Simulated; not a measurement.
Runs of the program on GdO. The structure is cubic, space group F-43m (No. 216). The conventional cell has a = 5.400 Å, b = 5.400 Å, c = 5.400 Å, α = 90.00°, β = 90.00°, γ = 90.00°. Gd (site symmetry -43m) has 4 O at 2.34 Å as nearest neighbours. O (site symmetry -43m) is surrounded by 4 Gd at 2.34 Å.

```csv
task,level,spin,cell,k mesh,mesh quality,gap on the mesh (eV),pressure (GPa),moment (μB)
relaxation of cell and atoms,PBEsol0,"collinear, ferromagnetic start",relaxed,5 × 5 × 5,coarse,none,0.0,7.98
single point,PBE,"collinear, random start",as given,9 × 9 × 9,not flagged,none,-1.2,6.05
single point,B3LYP,"collinear, ferromagnetic start",as given,5 × 5 × 5,coarse,none,0.1,(a)
single point,PBE,"collinear, ferromagnetic start",as given,9 × 9 × 9,not flagged,none,-0.6,(b)
single point,PBE,off,as given,9 × 9 × 9,not flagged,none,-4.5,-
```

Alike in all rows: potentials or basis built-in PAW; cutoff (eV) 420; smearing fermi-dirac 0.05 eV.

Fill in the values left out.

(a) 6.02; (b) 7.54.

Caveats: some runs use coarse meshes; spin-orbit coupling is left out, which moves the levels of the heavy elements (some runs); a cell with one magnetic atom can't hold antiferromagnetic order, which such compounds often take (some runs); without U or exact exchange the f levels are misplaced, which can close gaps and shift moments and volumes (some runs); the magnetic or orbital state may not be the lowest (some runs); the PAW data sets come from PBE, with cores solved anew for the run's functional, which leaves a small shift of forces and pressure (some runs); the plane-wave basis is chosen anew once the cell has moved, so the energies of steps on either side of that aren't comparable (some runs); the thresholds are loose for stress (some runs).

A k mesh can miss the band edges, and the runs leave out spin-orbit coupling on Gd.

A gap of «none» marks a metal or a gap under the smearing width.

Wall time of the runs with 2 atoms in the input: PBE single point (3 runs), 0.74 to 7.3 s each on 2 threads of AMD EPYC 9R45 (Zen 5); B3LYP single point, 60 s on 2 threads of Intel Xeon Platinum 8259CL (Skylake/Cascade Lake); PBEsol0 cell relaxation, 6 min on 2 threads of Arm Neoverse N1. Launch command: `dft run input.yaml --threads 2 --pin off --max-ram 5632MiB --backend cpu --events-out ev --progress --plain --runs-dir out`. This isn't a like-for-like benchmark. The hosts were shared, so the times are rough. The program was a development build.
